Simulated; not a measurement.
# C (Carbon): vibrational, elastic and dielectric response

Aim: for C (Carbon), relax the cell, tighten the relaxation for response calculations, compute the phonons at Γ and, if it has a gap, its response to an electric field and get the elastic tensor.

A COD entry behind a cell of this session may itself be a prediction, so a difference from it is no test against experiment.

Computed with an electronic-structure code (DFT LDA, scalar-relativistic, plane waves, PAW, unless a step's input says otherwise).

### Step 1. Starting point

Symmetry: P6_3/mmc, No. 194, hexagonal system. Conventional cell: a = 2.522 Å, b = 2.522 Å, c = 4.119 Å, α = 90.00°, β = 90.00°, γ = 120.00°. C (site symmetry 3m) has 4 C at 1.54 Å as nearest neighbours.

Coordinates:

```cif
data_structure
_symmetry_space_group_name_H-M 'P 1'
_symmetry_Int_Tables_number 1
_cell_length_a 2.5221
_cell_length_b 2.5221
_cell_length_c 4.1186
_cell_angle_alpha 90.000
_cell_angle_beta 90.000
_cell_angle_gamma 120.000
_cell_volume 22.69
loop_
_atom_site_label
_atom_site_type_symbol
_atom_site_fract_x
_atom_site_fract_y
_atom_site_fract_z
_atom_site_occupancy
C1 C 0.33333 0.66667 0.06250 1
C2 C 0.66667 0.33333 0.56250 1
C3 C 0.33333 0.66667 0.43750 1
C4 C 0.66667 0.33333 0.93750 1
```

The structure comes from the Crystallography Open Database.

### Step 2. A first look at the start

File input.yaml:

```yaml
crystal:
  lattice:
    - [2.5221, 0.0, 0.0]
    - [-1.26105, 2.1842026709, 0.0]
    - [0.0, 0.0, 4.1186]
  atoms:
    - { symbol: C, position: [0.3333333333, 0.6666666667, 0.0625] }
    - { symbol: C, position: [0.6666666667, 0.3333333333, 0.5625] }
    - { symbol: C, position: [0.3333333333, 0.6666666667, 0.4375] }
    - { symbol: C, position: [0.6666666667, 0.3333333333, 0.9375] }
basis:
  ecutwfc: 420
kpoints:
  mp_grid: { grid: [9, 9, 4] }
hamiltonian:
  xc: lda
scf:
  occupations: { method: gaussian, width: 0.1 }
output:
  forces: true
  stress: true
  eigenvalues: true
```

On the command line:

```console
$ dft run input.yaml --threads 1 --pin off --max-ram 2560MiB --backend cpu --events-out ev --progress --plain --runs-dir out
```

Output, cut to the lines that bear on the results:

```text
Warning: RAYON_NUM_THREADS=1 ignored (pool sized by the plan → 1); use --threads N
[...]
Pseudopotentials: kind: paw
Pseudopotential: C, paw, valence charge 4, recommended cutoff 420 eV (normal), C.paw
Functional definition: SPW92
[...]
Crystal: 4 atoms, lattice volume = 22.688 Å³
Basis set: ecut = 420 eV, 451 PW (Γ)
Bands: 12, of which v1, the nominal top of the filled ones, is band 8 counted from 1 (7 counted from 0)
Symmetry: 24 space group operations
Space group: P63/mmc (ITA 194), of the structure as read, at distance tolerance 2.8e-5 Å
k-points: 36 of 324
[...]
SCF iter   1: F=—  HF=-971.826392 eV  |F-HF|=—  |Δ(HF+E_count)|=         —  Δρ=7.94e-3  dr2=6.17e-3  ethr=1.77e-3  ⟨swp⟩=4.9  Hψ=2419  notcnv=0
[...]
SCF converged after 6 iterations
Free energy (F): -971.823810 eV
[...]
E sigma→0 (E₀):  -971.823810 eV
Fermi energy:    14.943837 eV
[...]
--- Forces (eV/Å), atoms counted from 1 ---
  atom   1  C      0.00000000    -0.00000000     0.03837587
  atom   2  C     -0.00000000     0.00000000     0.03837587
  atom   3  C     -0.00000000    -0.00000000    -0.03837587
  atom   4  C     -0.00000000     0.00000000    -0.03837587
[...]
--- Stress (GPa, compression-positive) ---
      -19.960630      -0.000000       0.000000
        0.000000     -19.960630       0.000000
        0.000000       0.000000       5.255524
  P = ⅓ Tr σ = -11.5552 GPa (-115.552 kbar)
--- Band table (eV; the first three rows and the last of 36) ---
  k-point 0: bands = ["-8.2872", "-2.3784", "-0.3421", "10.0806", "10.0806", "12.8953", "13.3512", "13.3512", "18.0595", "18.0595", "19.1296", "21.1296"]
[...]
```

It took 0.45 s on 1 thread of Intel Xeon Platinum 8488C (Sapphire Rapids), shared host; peak memory 0.31 GiB.

Read-out: pressure -11.6 GPa, largest force 0.04 eV/Å, gap on this mesh 3.19 eV. Stress or forces are large, so a loose relaxation on a coarse mesh comes first.

### Step 3. A loose first relaxation

input.yaml, as its differences from that of step 2:

```diff
@@ -13,3 +13,3 @@
 kpoints:
-  mp_grid: { grid: [9, 9, 4] }
+  mp_grid: { grid: [9, 9, 6] }
 hamiltonian:
@@ -22 +22,6 @@
   eigenvalues: true
+relax:
+  adjacent_minimum: "off"
+  f_tol: 0.05
+  max_steps: 80
+  cell: { stress_tol: 0.5 }
```

On the command line:

```console
$ dft run input.yaml --threads 1 --pin off --max-ram 2560MiB --backend cpu --events-out ev --progress --plain --runs-dir out
```

Output:

```text
Warning: RAYON_NUM_THREADS=1 ignored (pool sized by the plan → 1); use --threads N
Engine: dft, x86_64-unknown-linux-gnu
[... 3 set-up lines as earlier in the session ...]
  exchange = slater_x
  correlation = pw_c
Crystal: 4 atoms, lattice volume = 22.688 Å³
Basis set: ecut = 420 eV, 451 PW (Γ)
Bands: 12, of which v1, the nominal top of the filled ones, is band 8 counted from 1 (7 counted from 0)
[... 2 set-up lines as earlier in the session ...]
k-points: 48 of 486
Non-local potential: C, projectors of the file, l = 0: 2, l = 1: 2, l = 2: 1
PAW form: soft (Blöchl's): semilocal exchange-correlation on the pseudo side does not see the compensation charge
PAW frozen core: C, regenerated for the run's functional, and the local potential with it (the file was generated under x = pbe(κ = 0.804, μ = 0.2195149727645171), c = pbe(β = 0.06672455060314922))
PAW one-centre angular grid: C, 110 points (default); XC on 64 Gauss nodes
Initial density: superposition of atomic densities (neutral atoms: chi_scale 0, normalization atom), corrected by the library's trained network
Initial wavefunctions: pseudopotential atomic-orbital guess
Functional: x = slater, c = lda
SCF iter   1: F=—  HF=-971.826357 eV  |F-HF|=—  |Δ(HF+E_count)|=         —  Δρ=7.94e-3  dr2=6.17e-3  ethr=1.77e-3  ⟨swp⟩=5.0  Hψ=3232  notcnv=0
preconditioner: auto → none  [insulator: Δε(μ)=3.177 eV  Ē_g=16.797 eV  σ=0.100 eV  W_gap=1.00  n_scr=2 (ndim 8)  ℏωp=31.2 eV  f_vac=0.000  D(μ)=0.00/eV (n_scr^D=0)  ε∞_Penn≈4.4]
SCF iter   2: F=—  HF=-971.824220 eV  |F-HF|=—  |Δ(HF+E_count)|=   2.14e-3  Δρ=3.66e-3  dr2=1.15e-3  ethr=3.86e-5  ⟨swp⟩=1.1  Hψ=975  notcnv=0
SCF iter   3: F=—  HF=-971.823793 eV  |F-HF|=—  |Δ(HF+E_count)|=   4.27e-4  Δρ=2.21e-4  dr2=3.78e-6  ethr=7.18e-6  ⟨swp⟩=1.6  Hψ=720  notcnv=0
SCF iter   4: F=—  HF=-971.823791 eV  |F-HF|=—  |Δ(HF+E_count)|=   2.02e-6  Δρ=2.02e-5  dr2=2.97e-8  ethr=2.36e-8  ⟨swp⟩=2.1  Hψ=912  notcnv=0
iter 5 did not close the SCF: its close was put off for the readings that it lacked (scf_convergence_deferred on its scf_iter line)
SCF iter   5: F=-971.823791 eV  HF=-971.823791 eV  |F-HF|=2.01e-10  |Δ(HF+E_count)|=   2.60e-9  Δρ=5.76e-6  dr2=1.72e-9  ethr=1.86e-10  ⟨swp⟩=2.5  Hψ=918  notcnv=0
SCF iter   6: F=-971.823791 eV  HF=-971.823791 eV  |F-HF|=1.59e-12  |Δ(HF+E_count)|=  2.99e-10  Δρ=2.21e-7  dr2=3.99e-12  ethr=1.08e-11  ⟨swp⟩=1.3  Hψ=1418  notcnv=0
SCF 1 converged in 6 iterations: F = -971.823791 eV  dr2 = 3.99e-12
relax step   1: F+E_penalty+E_count = -971.82379060 eV  Δ(F+E_penalty+E_count) = +0.000e0 eV  max|allowed force component| = 4.001e-2 eV/Å  Δτ_max = 0.0000 Å  P = -11.570 GPa  Ω = 22.688 Å³  (6 SCF iters, dr2 threshold 1.00e-7 eV, accepted)
Crystal: 4 atoms, lattice volume = 22.315 Å³
Basis set: ecut = 420 eV, 403 PW (Γ)
Initial density: handed on by an earlier stage of this run
Initial wavefunctions: those handed on with the density
iter 1 solved again at ethr=2.97e-5 eV; its pass at ethr=3.10e-3 eV (dr2=4.74e-3 eV) is discarded
SCF iter   1: F=—  HF=-971.862391 eV  |F-HF|=—  |Δ(HF+E_count)|=         —  Δρ=6.16e-3  dr2=4.93e-3  ethr=2.97e-5  ⟨swp⟩=1.1  Hψ=4394  notcnv=0
preconditioner: auto → none  [insulator: Δε(μ)=2.837 eV  Ē_g=17.012 eV  σ=0.100 eV  W_gap=1.00  n_scr=2 (ndim 8)  ℏωp=31.4 eV  f_vac=0.000  D(μ)=0.00/eV (n_scr^D=0)  ε∞_Penn≈4.4]
SCF iter   2: F=—  HF=-971.860624 eV  |F-HF|=—  |Δ(HF+E_count)|=   1.77e-3  Δρ=2.46e-3  dr2=6.05e-4  ethr=2.97e-5  ⟨swp⟩=2.1  Hψ=959  notcnv=0
SCF iter   3: F=—  HF=-971.860444 eV  |F-HF|=—  |Δ(HF+E_count)|=   1.80e-4  Δρ=3.36e-4  dr2=4.69e-6  ethr=3.78e-6  ⟨swp⟩=2.8  Hψ=1015  notcnv=0
SCF iter   4: F=—  HF=-971.860445 eV  |F-HF|=—  |Δ(HF+E_count)|=   7.19e-7  Δρ=1.16e-5  dr2=8.50e-9  ethr=2.50e-9  ⟨swp⟩=6.2  Hψ=2922  notcnv=0
SCF iter   5: F=-971.860445 eV  HF=-971.860445 eV  |F-HF|=3.64e-12  |Δ(HF+E_count)|=   1.22e-9  Δρ=1.02e-6  dr2=6.82e-11  ethr=5.31e-11  ⟨swp⟩=1.0  Hψ=1733  notcnv=0
SCF 2 converged in 5 iterations: F = -971.860445 eV  dr2 = 6.82e-11
relax step   2: F+E_penalty+E_count = -971.86044471 eV  Δ(F+E_penalty+E_count) = -3.665e-2 eV  max|allowed force component| = 4.828e-1 eV/Å  Δτ_max = 0.0079 Å  P = -4.728 GPa  Ω = 22.315 Å³  energy of the carried Pulay correction = +3.021e-3 eV  (5 SCF iters, dr2 threshold 4.00e-7 eV, accepted)
Crystal: 4 atoms, lattice volume = 22.206 Å³
iter 1 solved again at ethr=3.02e-6 eV; its pass at ethr=3.10e-3 eV (dr2=4.84e-4 eV) is discarded
SCF iter   1: F=—  HF=-971.871074 eV  |F-HF|=—  |Δ(HF+E_count)|=         —  Δρ=1.83e-3  dr2=4.70e-4  ethr=3.02e-6  ⟨swp⟩=2.2  Hψ=4220  notcnv=0
preconditioner: auto → none  [insulator: Δε(μ)=2.936 eV  Ē_g=17.064 eV  σ=0.100 eV  W_gap=1.00  n_scr=2 (ndim 8)  ℏωp=31.5 eV  f_vac=0.000  D(μ)=0.00/eV (n_scr^D=0)  ε∞_Penn≈4.4]
SCF iter   2: F=—  HF=-971.870908 eV  |F-HF|=—  |Δ(HF+E_count)|=   1.66e-4  Δρ=6.99e-4  dr2=5.58e-5  ethr=2.94e-6  ⟨swp⟩=2.0  Hψ=951  notcnv=0
SCF iter   3: F=—  HF=-971.870893 eV  |F-HF|=—  |Δ(HF+E_count)|=   1.49e-5  Δρ=9.15e-5  dr2=3.32e-7  ethr=2.50e-9  ⟨swp⟩=4.5  Hψ=3355  notcnv=0
SCF iter   4: F=-971.870893 eV  HF=-971.870893 eV  |F-HF|=9.87e-11  |Δ(HF+E_count)|=   1.57e-7  Δρ=2.01e-6  dr2=1.89e-10  ethr=2.07e-9  ⟨swp⟩=2.7  Hψ=1807  notcnv=0
SCF 3 converged in 4 iterations: F = -971.870893 eV  dr2 = 1.89e-10
relax step   3: F+E_penalty+E_count = -971.87089331 eV  Δ(F+E_penalty+E_count) = -1.045e-2 eV  max|allowed force component| = 2.225e-1 eV/Å  Δτ_max = 0.0036 Å  P = -2.268 GPa  Ω = 22.206 Å³  energy of the carried Pulay correction = +3.986e-3 eV  (4 SCF iters, dr2 threshold 4.00e-7 eV, accepted)
Crystal: 4 atoms, lattice volume = 22.105 Å³
iter 1 solved again at ethr=3.15e-6 eV; its pass at ethr=3.10e-3 eV (dr2=5.04e-4 eV) is discarded
SCF iter   1: F=—  HF=-971.874000 eV  |F-HF|=—  |Δ(HF+E_count)|=         —  Δρ=1.79e-3  dr2=4.88e-4  ethr=3.15e-6  ⟨swp⟩=1.5  Hψ=3794  notcnv=0
preconditioner: auto → none  [insulator: Δε(μ)=3.043 eV  Ē_g=17.114 eV  σ=0.100 eV  W_gap=1.00  n_scr=2 (ndim 8)  ℏωp=31.6 eV  f_vac=0.000  D(μ)=0.00/eV (n_scr^D=0)  ε∞_Penn≈4.4]
SCF iter   2: F=—  HF=-971.873802 eV  |F-HF|=—  |Δ(HF+E_count)|=   1.97e-4  Δρ=6.44e-4  dr2=5.61e-5  ethr=3.05e-6  ⟨swp⟩=2.0  Hψ=957  notcnv=0
SCF iter   3: F=—  HF=-971.873780 eV  |F-HF|=—  |Δ(HF+E_count)|=   2.19e-5  Δρ=6.66e-5  dr2=2.86e-7  ethr=2.50e-9  ⟨swp⟩=4.5  Hψ=3388  notcnv=0
SCF iter   4: F=-971.873780 eV  HF=-971.873780 eV  |F-HF|=1.86e-11  |Δ(HF+E_count)|=   4.80e-8  Δρ=2.11e-6  dr2=3.37e-10  ethr=1.78e-9  ⟨swp⟩=2.8  Hψ=1849  notcnv=0
SCF 4 converged in 4 iterations: F = -971.873780 eV  dr2 = 3.37e-10
relax step   4: F+E_penalty+E_count = -971.87378050 eV  Δ(F+E_penalty+E_count) = -2.887e-3 eV  max|allowed force component| = 1.360e-2 eV/Å  Δτ_max = 0.0027 Å  P = -0.041 GPa  Ω = 22.105 Å³  energy of the carried Pulay correction = +4.846e-3 eV  (4 SCF iters, dr2 threshold 4.00e-7 eV, accepted)
Initial wavefunctions: pseudopotential atomic-orbital guess (no wavefunctions were taken with the density)
iter 1 solved again at ethr=2.15e-8 eV; its pass at ethr=3.10e-3 eV (dr2=3.45e-6 eV) is discarded
SCF iter   1: F=—  HF=-971.869617 eV  |F-HF|=—  |Δ(HF+E_count)|=         —  Δρ=2.75e-4  dr2=2.26e-6  ethr=2.15e-8  ⟨swp⟩=3.0  Hψ=4920  notcnv=0
preconditioner: auto → none  [insulator: Δε(μ)=3.018 eV  Ē_g=17.112 eV  σ=0.100 eV  W_gap=1.00  n_scr=2 (ndim 8)  ℏωp=31.6 eV  f_vac=0.000  D(μ)=0.00/eV (n_scr^D=0)  ε∞_Penn≈4.4]
SCF iter   2: F=—  HF=-971.869617 eV  |F-HF|=—  |Δ(HF+E_count)|=   8.13e-7  Δρ=1.35e-4  dr2=5.02e-7  ethr=1.41e-8  ⟨swp⟩=1.0  Hψ=576  notcnv=0
SCF iter   3: F=-971.869618 eV  HF=-971.869618 eV  |F-HF|=1.18e-9  |Δ(HF+E_count)|=   3.47e-7  Δρ=6.51e-6  dr2=1.15e-9  ethr=2.50e-11  ⟨swp⟩=3.6  Hψ=2529  notcnv=0
SCF 5 converged in 3 iterations: F = -971.869618 eV  dr2 = 1.15e-9
relax step   5: F+E_penalty+E_count = -971.86961779 eV  Δ(F+E_penalty+E_count) = +4.163e-3 eV  max|allowed force component| = 1.554e-2 eV/Å  Δτ_max = 0.0000 Å  P = -0.352 GPa  Ω = 22.105 Å³  stress off target by 5.36e-1 GPa  SCF on the basis re-selected at this cell (its energy is not comparable with the rows above)  (3 SCF iters)
basis re-selected at this cell: Δ(F+E_penalty+E_count) = +4.163e-3 eV, ΔP = -0.311 GPa vs the last step (what re-selecting the basis moved, of the pressure what is left beyond the Pulay correction that the steps carried, after the strain that the cell walked since its last selection, with what the two solves' SCF thresholds leave and, on support functions, any second-order correction that the steps lacked; it is no measure of the basis error at this ecutwfc). This SCF's stress stands 5.36e-1 GPa from its target on what of the cell is left free (relax.cell.stress_tol is 5.00e-1 GPa) and its largest allowed force component is 1.55e-2 eV/Å (relax.f_tol is 5.00e-2 eV/Å): not within both, so this SCF does not close the relaxation
Crystal: 4 atoms, lattice volume = 22.089 Å³
iter 1 solved again at ethr=7.21e-8 eV; its pass at ethr=3.10e-3 eV (dr2=1.15e-5 eV) is discarded
SCF iter   1: F=—  HF=-971.869788 eV  |F-HF|=—  |Δ(HF+E_count)|=         —  Δρ=2.68e-4  dr2=1.13e-5  ethr=7.21e-8  ⟨swp⟩=2.0  Hψ=3993  notcnv=0
preconditioner: auto → none  [insulator: Δε(μ)=3.027 eV  Ē_g=17.120 eV  σ=0.100 eV  W_gap=1.00  n_scr=2 (ndim 8)  ℏωp=31.6 eV  f_vac=0.000  D(μ)=0.00/eV (n_scr^D=0)  ε∞_Penn≈4.4]
SCF iter   2: F=—  HF=-971.869783 eV  |F-HF|=—  |Δ(HF+E_count)|=   4.55e-6  Δρ=9.57e-5  dr2=1.29e-6  ethr=7.07e-8  ⟨swp⟩=2.0  Hψ=956  notcnv=0
SCF iter   3: F=-971.869782 eV  HF=-971.869782 eV  |F-HF|=7.06e-10  |Δ(HF+E_count)|=   5.09e-7  Δρ=9.96e-6  dr2=6.17e-9  ethr=2.50e-9  ⟨swp⟩=5.3  Hψ=2766  notcnv=0
SCF 6 converged in 3 iterations: F = -971.869782 eV  dr2 = 6.17e-9
relax step   6: F+E_penalty+E_count = -971.86978249 eV  Δ(F+E_penalty+E_count) = -1.647e-4 eV  max|allowed force component| = 3.494e-4 eV/Å  Δτ_max = 0.0002 Å  P = -0.001 GPa  Ω = 22.089 Å³  energy of the carried Pulay correction = +1.311e-4 eV  (3 SCF iters, dr2 threshold 4.00e-7 eV, accepted)
iter 1 solved again at ethr=6.27e-9 eV; its pass at ethr=3.10e-3 eV (dr2=1.00e-6 eV) is discarded
SCF iter   1: F=—  HF=-971.869613 eV  |F-HF|=—  |Δ(HF+E_count)|=         —  Δρ=1.48e-5  dr2=1.04e-8  ethr=6.27e-9  ⟨swp⟩=3.3  Hψ=5031  notcnv=0
preconditioner: auto → none  [insulator: Δε(μ)=3.024 eV  Ē_g=17.120 eV  σ=0.100 eV  W_gap=1.00  n_scr=2 (ndim 8)  ℏωp=31.6 eV  f_vac=0.000  D(μ)=0.00/eV (n_scr^D=0)  ε∞_Penn≈4.4]
SCF iter   2: F=-971.869613 eV  HF=-971.869613 eV  |F-HF|=1.84e-10  |Δ(HF+E_count)|=   1.94e-9  Δρ=7.10e-6  dr2=2.32e-9  ethr=2.50e-11  ⟨swp⟩=3.6  Hψ=2340  notcnv=0
SCF 7 converged in 2 iterations: F = -971.869613 eV  dr2 = 2.32e-9
relax step   7: F+E_penalty+E_count = -971.86961321 eV  Δ(F+E_penalty+E_count) = +1.693e-4 eV  max|allowed force component| = 3.329e-4 eV/Å  Δτ_max = 0.0000 Å  P = -0.004 GPa  Ω = 22.089 Å³  stress off target by 1.07e-2 GPa  SCF on the basis re-selected at this cell (its energy is not comparable with the rows above)  (2 SCF iters)
basis re-selected at this cell: Δ(F+E_penalty+E_count) = +1.693e-4 eV, ΔP = -0.003 GPa vs the last step (what re-selecting the basis moved, of the pressure what is left beyond the Pulay correction that the steps carried, after the strain that the cell walked since its last selection, with what the two solves' SCF thresholds leave and, on support functions, any second-order correction that the steps lacked; it is no measure of the basis error at this ecutwfc). This SCF's stress stands 1.07e-2 GPa from its target on what of the cell is left free (relax.cell.stress_tol is 5.00e-1 GPa) and its largest allowed force component is 3.33e-4 eV/Å (relax.f_tol is 5.00e-2 eV/Å): within both
SCF converged after 2 iterations
Free energy (F): -971.869613 eV
Harris-Foulkes:  -971.869613 eV  (|F-HF|=1.84e-10)
Internal energy: -971.869613 eV  (E = F + TS)
E sigma→0 (E₀):  -971.869613 eV
Fermi energy:    15.363634 eV
--- Per-component energies (eV) ---
  E_band       = 71.594002
  E_kinetic    = 372.681513
  E_local      = -246.687911  (includes V_loc(G=0)·N_el)
  E_nonlocal   = 111.581335
  E_hartree    = 53.265138
  E_xc         = -194.389193
  E_vxc        = -242.020303  (∫ρ·V_xc dr)
  E_paw        = -367.356730  (= ΣΔE_a)
  E_vpaw       = -30.490975  (= ΣTr[D̂ρ^β])
  E_aug_tail   = 0.000041  (compensation charges beyond the density's cutoff)
  E_ewald      = -701.215136
  E_core_change = 0.251330  (= ΣΔE_core)
  E_smearing   = -0.000000  (= −TS)
  E_closure    = 0.000000  (closes the sum)
  Σ components = -971.869613   (vs F -971.869613, Δ=0.00e0)
--- Forces (eV/Å), atoms counted from 1 ---
  atom   1  C     -0.00000000    -0.00000000    -0.00033286
  atom   2  C     -0.00000000     0.00000000    -0.00033286
  atom   3  C     -0.00000000    -0.00000000     0.00033286
  atom   4  C     -0.00000000     0.00000000     0.00033286
  max |Σ_I F_I| component: 1.30e-16 eV/Å
--- Stress (GPa, compression-positive) ---
       -0.010697      -0.000000      -0.000000
        0.000000      -0.010697       0.000000
       -0.000000       0.000000       0.009503
  P = ⅓ Tr σ = -0.0040 GPa (-0.040 kbar)
--- Band table (eV; the first three rows and the last of 48) ---
  k-point 0: bands = ["-8.1613", "-2.3822", "-0.1566", "10.6968", "10.6968", "13.3293", "13.8518", "13.8518", "18.8240", "18.8240", "19.1992", "22.4664"]
  k-point 1: bands = ["-7.9707", "-3.5861", "1.3696", "10.8469", "10.8469", "12.1149", "13.5202", "13.5202", "19.1858", "19.1858", "19.8821", "22.4014"]
  k-point 2: bands = ["-7.4010", "-5.1649", "3.8966", "9.5681", "11.2829", "11.2829", "12.7697", "12.7697", "20.0573", "20.0573", "20.9549", "22.1790"]
  k-point 47: bands = ["0.3044", "0.3044", "1.2357", "1.2357", "4.0047", "4.0047", "9.4336", "9.4336", "21.4993", "21.4993", "22.7826", "22.7826"]
--- Relaxed structure (5 steps of the walk, 5 accepted, 2 SCFs on fresh bases) ---
  F+E_penalty+E_count = -971.86961321 eV   max|allowed force component| = 3.329e-4 eV/Å   (the final SCF, on the basis selected at the relaxed cell)
  cell:  # Å, volume = 22.0893 Å³
    - [2.4832568161837676, 0.0, 0.0]
    - [-1.2416284080918838, 2.1505634869360066, 0.0]
    - [0.0, 0.0, 4.13626548615141]
  atoms:
    - { symbol: C, position: [0.3333333333333333, 0.6666666666666666, 0.06283418728747127] }
    - { symbol: C, position: [0.6666666666666666, 0.3333333333333333, 0.5628341872874713] }
    - { symbol: C, position: [0.3333333333333333, 0.6666666666666666, 0.4371658127125288] }
    - { symbol: C, position: [0.6666666666666666, 0.3333333333333333, 0.9371658127125291] }
```

It took 4.2 s on 1 thread of Intel Xeon Platinum 8488C (Sapphire Rapids), shared host; peak memory 0.34 GiB.

Relaxation path:

| step | energy from step 1 (eV/cell) | largest force component (eV/Å) | pressure (GPa) | volume (Å³) |
| --- | --- | --- | --- | --- |
| 1 | 0.0000 | 0.0400 | -11.57 | 22.69 |
| 2 | -0.0367 | 0.4828 | -4.73 | 22.32 |
| 3 | -0.0471 | 0.2225 | -2.27 | 22.21 |
| 4 | -0.0500 | 0.0136 | -0.04 | 22.11 |
| 5 | -0.0458 | 0.0155 | -0.35 | 22.11 |
| 6 | -0.0460 | 0.0003 | 0.00 | 22.09 |
| 7 | -0.0458 | 0.0003 | 0.00 | 22.09 |

Step 1 is the start. Steps 5, 7 each repeat the geometry before them on a plane-wave basis chosen anew, so the energy can jump there without any move.

|  | before | after | change |
| --- | --- | --- | --- |
| a (Å) | 2.522 | 2.483 | -1.5 % |
| b (Å) | 2.522 | 2.483 | -1.5 % |
| c (Å) | 4.119 | 4.136 | +0.4 % |
| volume (Å³/atom) | 5.67 | 5.52 | -2.6 % |
| shortest distance (Å) | 1.544 | 1.525 | -1.3 % |
| space group (0.01 Å) | P6_3/mmc | P6_3/mmc | same |

The run keeps the 24 symmetry operations of the start, so it could not have lowered the symmetry.

[end of part 1 of 3]
